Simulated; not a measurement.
# KZrN: one candidate of a structure search

Where does this trial cell of KZrN go when cell and atoms are let free?

Computed with an electronic-structure code (DFT PBE, scalar-relativistic, plane waves, PAW, unless a step's input says otherwise).

**1. The structure to begin with**

The structure is hexagonal, space group P-6m2 (No. 187). Conventional cell: a = 4.260 Å, b = 4.260 Å, c = 4.251 Å, α = 90.00°, β = 90.00°, γ = 120.00°. K (site symmetry -6m2) has 3 N at 2.46 Å as nearest neighbours. Zr (site symmetry -6m2) has 6 K at 3.25 Å and 6 N at 3.25 Å as nearest neighbours. Around N (site symmetry -6m2) lie 3 K at 2.46 Å and 6 Zr at 3.25 Å.

Structure file:

```cif
data_structure
_symmetry_space_group_name_H-M 'P-6m2'
_symmetry_Int_Tables_number 187
_cell_length_a 4.2601
_cell_length_b 4.2601
_cell_length_c 4.2514
_cell_angle_alpha 90.000
_cell_angle_beta 90.000
_cell_angle_gamma 120.000
_cell_volume 66.82
loop_
_atom_site_label
_atom_site_type_symbol
_atom_site_symmetry_multiplicity
_atom_site_Wyckoff_symbol
_atom_site_fract_x
_atom_site_fract_y
_atom_site_fract_z
_atom_site_occupancy
K1 K 1 b 0.00000 0.00000 0.50000 1
Zr1 Zr 1 c 0.33333 0.66667 0.00000 1
N1 N 1 f 0.66667 0.33333 0.50000 1
```

The cell is invented: species swapped into a database cell of TbZnSi (P-6m2, No. 187), with Zr on the Tb sites, N on the Zn sites and K on the Si sites. Its size is a rough estimate.

**2. A first look at the guess**

The input, input.yaml:

```yaml
crystal:
  lattice:
    - [4.2600588, 0.0, 0.0]
    - [-2.1300294, 3.68931914, 0.0]
    - [0.0, 0.0, 4.2513874]
  atoms:
    - { symbol: K, position: [0.33333333, 0.66666667, 0.5] }
    - { symbol: Zr, position: [0.66666667, 0.33333333, 0.0] }
    - { symbol: "N", position: [0.0, 0.0, 0.5] }
basis:
  ecutwfc: 420
kpoints:
  mp_grid: { grid: [6, 6, 4] }
hamiltonian:
  xc: pbe
scf:
  occupations: { method: gaussian, width: 0.1 }
  lower_state_search: "off"
output:
  forces: true
  stress: true
  eigenvalues: true
```

On the command line:

```console
> dft run input.yaml --threads 1 --pin off --max-ram 2560MiB --backend cpu --events-out ev --progress --plain --runs-dir out
```

The log of the run, cut to the lines that bear on the results:

```text
[...]
SCF converged after 7 iterations
Free energy (F): -6100.308528 eV
[...]
E sigma→0 (E₀):  -6100.303411 eV
Entropy (-TS):   -0.010234 eV (-3.411 meV/atom)
Fermi energy:    8.148369 eV
[...]
--- Forces (eV/Å), atoms counted from 1 ---
  atom   1  K      0.00000000     0.00000000     0.00000000
  atom   2  Zr     0.00000000    -0.00000000     0.00000000
  atom   3  N     -0.00000000    -0.00000000     0.00000000
[...]
--- Stress (GPa, compression-positive) ---
       -4.350417      -0.000000       0.000000
        0.000000      -4.350417       0.000000
        0.000000       0.000000      -9.417541
  P = ⅓ Tr σ = -6.0395 GPa (-60.395 kbar)
--- Band table (eV; the first three rows and the last of 21) ---
  k-point 0: bands = ["-42.5235", "-21.1974", "-20.5437", "-20.4083", "-20.4083", "-4.9308", "-4.8073", "-4.8073", "-4.2352", "6.0220", "6.4564", "6.4564", "7.0846", "7.2837", "8.7174", "8.7174", "8.8138"]
[...]
```

Wall time 2 s (1 thread of Arm Neoverse V2, shared host); peak memory 0.32 GiB.

From the probe: pressure -6.0 GPa, largest force 0.00 eV/Å, gap on this mesh none (metal). A cheap, loose relaxation comes first.

(Continued in part 2 of 3.)
